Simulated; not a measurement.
# P₄O₆: single points with varied inputs

How do the results and run time of P₄O₆ respond when the settings are drawn wide?

Computed with an electronic-structure code, Gaussian basis. Level: the settings change from run to run.

### Step 1. The geometry

The structure was relaxed beforehand with PBE0-D4 in a triple-zeta def2 set.

SMILES `O1P2OP3OP1OP(O2)O3`, 10 atoms, charge 0, spin multiplicity 1.

Atoms are counted from 1 here; the program's logs count them from 0.

Bond lengths: O1–P2 1.645 Å, O1–P6 1.645 Å, P2–O3 1.645 Å, P2–O9 1.645 Å, O3–P4 1.645 Å, P4–O5 1.645 Å, P4–O10 1.645 Å, O5–P6 1.645 Å, P6–O7 1.645 Å, O7–P8 1.645 Å, P8–O9 1.645 Å, P8–O10 1.645 Å. Angles: P2–O1–P6 126.6°, O1–P2–O3 99.7°, O1–P2–O9 99.7°, O3–P2–O9 99.7°, P2–O3–P4 126.6°, O3–P4–O5 99.7°, O3–P4–O10 99.7°, O5–P4–O10 99.7°, P4–O5–P6 126.6°, O1–P6–O5 99.7°, O1–P6–O7 99.7°, O5–P6–O7 99.7°, P6–O7–P8 126.6°, O7–P8–O9 99.7°, O7–P8–O10 99.7°, O9–P8–O10 99.7°, P2–O9–P8 126.6°, P4–O10–P8 126.6°.

### Step 2. revPBE/6-31++G**

Set apart from the defaults: D3(BJ) dispersion, high accuracy.

in.yaml reads:

```yaml
crystal:
  periodic: [false, false, false]
  atoms:
    - {symbol: O, position_ang: [0.226745, -1.051490, 1.415510]}
    - {symbol: P, position_ang: [1.360263, 0.114972, 1.172328]}
    - {symbol: O, position_ang: [1.722131, -0.174630, -0.405589]}
    - {symbol: P, position_ang: [0.652406, -0.319071, -1.646346]}
    - {symbol: O, position_ang: [-0.378924, -1.422878, -0.996266]}
    - {symbol: P, position_ang: [-1.095264, -1.343863, 0.481994]}
    - {symbol: O, position_ang: [-1.722119, 0.174641, 0.405609]}
    - {symbol: P, position_ang: [-0.917406, 1.547965, -0.007980]}
    - {symbol: O, position_ang: [0.378937, 1.422887, 0.996255]}
    - {symbol: O, position_ang: [-0.226758, 1.051487, -1.415516]}
basis:
  gaussian: {orbitals: "6-31++G**"}
hamiltonian: {xc: {name: revPBE}, dispersion: d3bj}
accuracy: high
```

Started as:

```bash
dft run in.yaml --threads 2 --pin off --events-out ev --progress --plain --max-ram 22528MiB --backend cpu
```

Standard output:

```text
Functional definition: revPBE
  name "revPBE"
  cite "Zhang & Yang, Phys. Rev. Lett. 80, 890 (1998) doi:10.1103/PhysRevLett.80.890"
  cite "Perdew, Burke & Ernzerhof, Phys. Rev. Lett. 77, 3865 (1996) doi:10.1103/PhysRevLett.77.3865"
  parameter kappa = 1.245
  parameter beta = 0.06672455060314922
  exchange = pbe_x(kappa = kappa, mu = beta*pi^2/3)
  correlation = pbe_c(beta = beta)
4053 factors; integrals over basis functions are off by at most 4.1e-9 eV
mean field evaluation 1: about -49405.9419 eV, gradient 1.2e2 eV
mean field evaluation 2: about -49334.0867 eV, gradient 2.3e2 eV
mean field evaluation 4: about -49429.3160 eV, gradient 7.0e0 eV
mean field evaluation 8: about -49429.3661 eV, gradient 1.2e-1 eV
mean field evaluation 16: about -49429.3661 eV, gradient 7.4e-5 eV
mean field -49429.36612354 eV, -1816.4957006123 hartree, gradient 1.8e-8 eV, S^2 0.000000; 0 other end points of the search recorded, 0 dependent functions left out
reference -49429.36612931 eV, -1816.4957008245 hartree; 54, 54 occupied and 152, 152 virtual orbitals, 4053 factors
Total energy: -49430.71966054 eV, -1816.5454421798 hartree
```

Run time: 23 s. Hardware: 2 threads of AMD EPYC 7R13, shared host; peak memory 1.3 GiB.

### Step 3. wPBEh/cc-pCVTZ

Set apart from the defaults: finite nuclei, relativity set to none.

in.yaml, as its differences from that of step 2:

```diff
@@ -14,4 +14,4 @@
 basis:
-  gaussian: {orbitals: "6-31++G**"}
-hamiltonian: {xc: {name: revPBE}, dispersion: d3bj}
-accuracy: high
+  gaussian: {orbitals: cc-pCVTZ, nuclear_model: gaussian}
+hamiltonian: {xc: {name: wPBEh}, pseudopotentials: {relativity: none}}
+output: {forces: true}
```

Started as:

```bash
dft run in.yaml --threads 2 --pin off --events-out ev --progress --plain --max-ram 22528MiB --backend cuda --devices 0, --max-vram 18GiB
```

Standard output:

```text
Functional definition: wPBEh
  name "wPBEh"
  cite "Heyd, Scuseria & Ernzerhof, J. Chem. Phys. 118, 8207 (2003) doi:10.1063/1.1564060"
  cite "Krukau, Vydrov, Izmaylov & Scuseria, J. Chem. Phys. 125, 224106 (2006) doi:10.1063/1.2404663"
  cite "Heyd & Scuseria, J. Chem. Phys. 120, 7274 (2004) doi:10.1063/1.1668634"
  cite "Ernzerhof & Perdew, J. Chem. Phys. 109, 3313 (1998) doi:10.1063/1.476928"
  cite "Perdew, Burke & Ernzerhof, Phys. Rev. Lett. 77, 3865 (1996) doi:10.1103/PhysRevLett.77.3865"
  parent pbe
  parameter a = 0.25
  parameter omega = 0.11/bohr
  exchange = wpbe_x - a*pbe_x_sr(omega) + a*exact_x_sr(omega)
  correlation = pbe_c
2788 factors; their error is unknown
104 factors; integrals over basis functions are off by at most 2.3e-7 eV
mean field evaluation 1: about -49412.3140 eV, gradient 1.0e2 eV
mean field evaluation 2: about -49391.7712 eV, gradient 1.5e2 eV
mean field evaluation 4: about -49427.6039 eV, gradient 2.0e0 eV
mean field evaluation 8: about -49427.6455 eV, gradient 8.7e-2 eV
mean field evaluation 16: about -49427.6455 eV, gradient 8.2e-6 eV
mean field -49427.64548470 eV, -1816.4324683014 hartree, gradient 2.9e-5 eV, S^2 0.000000; 0 other end points of the search recorded, 0 dependent functions left out
the calculation of the forces begins
reference -49427.64552465 eV, -1816.4324697695 hartree; 54, 54 occupied and 440, 440 virtual orbitals, 2788 factors
Total energy: -49427.64552465 eV, -1816.4324697695 hartree
Atom 0 at     0.226745    -1.051490     1.415510 Å, force     0.007042    -0.032608     0.043852 eV/Å
Atom 1 at     1.360263     0.114972     1.172328 Å, force     0.084523     0.007204     0.072788 eV/Å
Atom 2 at     1.722131    -0.174630    -0.405589 Å, force     0.053262    -0.005457    -0.012641 eV/Å
Atom 3 at     0.652406    -0.319071    -1.646346 Å, force     0.040571    -0.019775    -0.102190 eV/Å
Atom 4 at    -0.378924    -1.422878    -0.996266 Å, force    -0.011789    -0.044098    -0.030847 eV/Å
Atom 5 at    -1.095264    -1.343863     0.481994 Å, force    -0.067971    -0.083428     0.029989 eV/Å
Atom 6 at    -1.722119     0.174641     0.405609 Å, force    -0.053415     0.005380     0.012455 eV/Å
Atom 7 at    -0.917406     1.547965    -0.007980 Å, force    -0.056942     0.096154    -0.000484 eV/Å
Atom 8 at     0.378937     1.422887     0.996255 Å, force     0.011712     0.044057     0.030903 eV/Å
Atom 9 at    -0.226758     1.051487    -1.415516 Å, force    -0.006994     0.032571    -0.043824 eV/Å
Dipole moment:    -0.000009    -0.000008    -0.000005 e Å
```

Run time: 4.6 s. Hardware: 1 × H100 (card shared with other runs) with 2 threads of AMD EPYC 7R13, shared host; peak host memory 1.3 GiB.

Largest force 0.112 eV/Å, dipole 0.00 D.

### Step 4. B3LYP/aug-cc-pVDZ

Options: D3(BJ) with three-body dispersion, high accuracy, the search for lower states set to off.

in.yaml, as its differences from that of step 3:

```diff
@@ -14,4 +14,5 @@
 basis:
-  gaussian: {orbitals: cc-pCVTZ, nuclear_model: gaussian}
-hamiltonian: {xc: {name: wPBEh}, pseudopotentials: {relativity: none}}
-output: {forces: true}
+  gaussian: {orbitals: aug-cc-pVDZ}
+hamiltonian: {xc: {name: B3LYP}, dispersion: d3bjatm}
+accuracy: high
+scf: {lower_state_search: off}
```

Started as:

```bash
dft run in.yaml --threads 2 --pin off --events-out ev --progress --plain --max-ram 22528MiB --backend cpu
```

Standard output:

```text
Functional definition: B3LYP
  name "B3LYP"
  cite "Stephens, Devlin, Chabalowski & Frisch, J. Phys. Chem. 98, 11623 (1994) doi:10.1021/j100096a001"
  cite "Becke, Phys. Rev. A 38, 3098 (1988) doi:10.1103/PhysRevA.38.3098"
  cite "Lee, Yang & Parr, Phys. Rev. B 37, 785 (1988) doi:10.1103/PhysRevB.37.785"
  cite "Vosko, Wilk & Nusair, Can. J. Phys. 58, 1200 (1980) doi:10.1139/p80-159"
  parameter a0 = 0.2
  parameter ax = 0.72
  parameter ac = 0.81
  exchange = (1 - a0 - ax)*slater_x + ax*b88_x + a0*exact_x
  correlation = (1 - ac)*vwn_rpa_c + ac*lyp_c
these checks for a lower state are left out or cut short: stability, starts, cluster_reference, orbital_swaps, neighbouring_geometries, increment
4938 factors; integrals over basis functions are off by at most 3.2e-9 eV
mean field evaluation 1: about -49424.6014 eV, gradient 1.1e2 eV
mean field evaluation 2: about -49393.9559 eV, gradient 1.7e2 eV
mean field evaluation 4: about -49444.8631 eV, gradient 4.0e0 eV
mean field evaluation 8: about -49445.2559 eV, gradient 8.5e-2 eV
mean field evaluation 16: about -49445.2560 eV, gradient 6.5e-5 eV
mean field -49445.25596768 eV, -1817.0796416141 hartree, gradient 1.8e-8 eV, S^2 0.000000; 0 other end points of the search recorded, 0 dependent functions left out
reference -49445.25600947 eV, -1817.0796431497 hartree; 54, 54 occupied and 192, 192 virtual orbitals, 4938 factors
Total energy: -49446.32117176 eV, -1817.1187871420 hartree
Checks for a lower state left out: stability, starts, cluster_reference, orbital_swaps, neighbouring_geometries, increment
```

Wall time 30 s (2 threads of AMD EPYC 7R13, shared host); peak memory 2.2 GiB.

### Step 5. CAM-B3LYP/x2c-TZVPPall

in.yaml, as its differences from that of step 4:

```diff
@@ -14,5 +14,4 @@
 basis:
-  gaussian: {orbitals: aug-cc-pVDZ}
-hamiltonian: {xc: {name: B3LYP}, dispersion: d3bjatm}
-accuracy: high
-scf: {lower_state_search: off}
+  gaussian: {orbitals: x2c-TZVPPall}
+hamiltonian: {xc: {name: CAM-B3LYP}}
+output: {forces: true}
```

Started as:

```bash
dft run in.yaml --threads 2 --pin off --events-out ev --progress --plain --max-ram 22528MiB --backend cuda --devices 0, --max-vram 18GiB
```

Standard output:

```text
Functional definition: CAM-B3LYP
  name "CAM-B3LYP"
  cite "Yanai, Tew & Handy, Chem. Phys. Lett. 393, 51 (2004) doi:10.1016/j.cplett.2004.06.011"
  cite "Iikura, Tsuneda, Yanai & Hirao, J. Chem. Phys. 115, 3540 (2001) doi:10.1063/1.1383587"
  cite "Becke, Phys. Rev. A 38, 3098 (1988) doi:10.1103/PhysRevA.38.3098"
  cite "Lee, Yang & Parr, Phys. Rev. B 37, 785 (1988) doi:10.1103/PhysRevB.37.785"
  cite "Vosko, Wilk & Nusair, Can. J. Phys. 58, 1200 (1980) doi:10.1139/p80-159"
  parameter alpha = 0.19
  parameter beta = 0.46
  parameter omega = 0.33/bohr
  parameter ac = 0.81
  # Exact exchange under (alpha + beta erf(omega r))/r, Becke's under what is left of 1/r.
  exchange = (1 - alpha - beta)*b88_x + beta*b88_x_sr(omega) + alpha*exact_x + beta*exact_x_lr(omega)
  correlation = (1 - ac)*vwn5_c + ac*lyp_c
2102 factors; their error is unknown
388 factors; integrals over basis functions are off by at most 2.9e-6 eV
mean field evaluation 1: about -49531.6601 eV, gradient 1.0e2 eV
mean field evaluation 2: about -49524.3957 eV, gradient 1.2e2 eV
mean field evaluation 4: about -49547.1113 eV, gradient 1.7e0 eV
mean field evaluation 8: about -49547.1001 eV, gradient 8.1e-2 eV
mean field evaluation 16: about -49547.1953 eV, gradient 2.2e-4 eV
mean field -49547.19533022 eV, -1820.8258440903 hartree, gradient 1.2e-5 eV, S^2 0.000000; 0 other end points of the search recorded, 0 dependent functions left out
the calculation of the forces begins
reference -49547.19546259 eV, -1820.8258489549 hartree; 54, 54 occupied and 300, 300 virtual orbitals, 2102 factors
Total energy: -49547.19546259 eV, -1820.8258489549 hartree
Relativity: scalar
Atom 0 at     0.226745    -1.051490     1.415510 Å, force    -0.021975     0.101948    -0.137289 eV/Å
Atom 1 at     1.360263     0.114972     1.172328 Å, force     0.217840     0.018474     0.187685 eV/Å
Atom 2 at     1.722131    -0.174630    -0.405589 Å, force    -0.167116     0.016889     0.039260 eV/Å
Atom 3 at     0.652406    -0.319071    -1.646346 Å, force     0.104510    -0.051046    -0.263542 eV/Å
Atom 4 at    -0.378924    -1.422878    -0.996266 Å, force     0.036701     0.137985     0.096643 eV/Å
Atom 5 at    -1.095264    -1.343863     0.481994 Å, force    -0.175310    -0.215133     0.077229 eV/Å
Atom 6 at    -1.722119     0.174641     0.405609 Å, force     0.166959    -0.016969    -0.039454 eV/Å
Atom 7 at    -0.917406     1.547965    -0.007980 Å, force    -0.146852     0.247866    -0.001264 eV/Å
Atom 8 at     0.378937     1.422887     0.996255 Å, force    -0.036781    -0.138027    -0.096585 eV/Å
Atom 9 at    -0.226758     1.051487    -1.415516 Å, force     0.022025    -0.101986     0.137317 eV/Å
Dipole moment:    -0.000010    -0.000008    -0.000006 e Å
```

Run time: 5.5 s. Hardware: 1 × H100 (card shared with other runs) with 2 threads of AMD EPYC 7R13, shared host; peak host memory 1.1 GiB.

Largest force 0.288 eV/Å, dipole 0.00 D.

### Step 6. MP2/pcseg-2

This run has unrestricted orbitals, density fitting with cc-pVTZ-jkfit.

in.yaml, as its differences from that of step 5:

```diff
@@ -14,4 +14,5 @@
 basis:
-  gaussian: {orbitals: x2c-TZVPPall}
-hamiltonian: {xc: {name: CAM-B3LYP}}
-output: {forces: true}
+  gaussian: {orbitals: pcseg-2, fitting: {mean_field: cc-pVTZ-jkfit}}
+magnetization: {spin_polarized: true, initial_magnetization: 0}
+hamiltonian: {xc: {name: HF}}
+correlation: {method: mp2}
```

The command is unchanged.

Standard output:

```text
Functional definition: HF
  name "HF"
  cite "Fock, Z. Phys. 61, 126 (1930) doi:10.1007/BF01340294"
  parent pbe
  exchange = exact_x
  correlation = 0
958 factors; integrals over basis functions are off by at most 8.6e-1 eV
mean field evaluation 1: about -49316.7212 eV, gradient 4.8e1 eV
mean field evaluation 2: about -49322.6813 eV, gradient 2.7e1 eV
mean field evaluation 4: about -49325.0393 eV, gradient 7.1e-1 eV
mean field -49325.04530779 eV, -1812.6619813446 hartree, gradient 1.7e-6 eV, S^2 0.000000; 0 other end points of the search recorded, 0 dependent functions left out
26 core orbitals not correlated: weight in the atoms' cores, before any rotation towards them, 1.000 or more for the frozen orbitals, at most 0.000 for the correlated occupied ones
reference -49325.04530779 eV, -1812.6619813446 hartree; 28, 28 occupied and 262, 262 virtual orbitals, 958 factors
second order -51.13314371 eV of doubles, -0.00000000 eV of singles
Total energy: -49376.17845150 eV, -1814.5410897167 hartree
```

Wall time 2.6 s (1 × H100 (card shared with other runs) with 2 threads of AMD EPYC 7R13, shared host); peak host memory 0.84 GiB.

⟨S²⟩ 0.000.

[end of part 1 of 2]
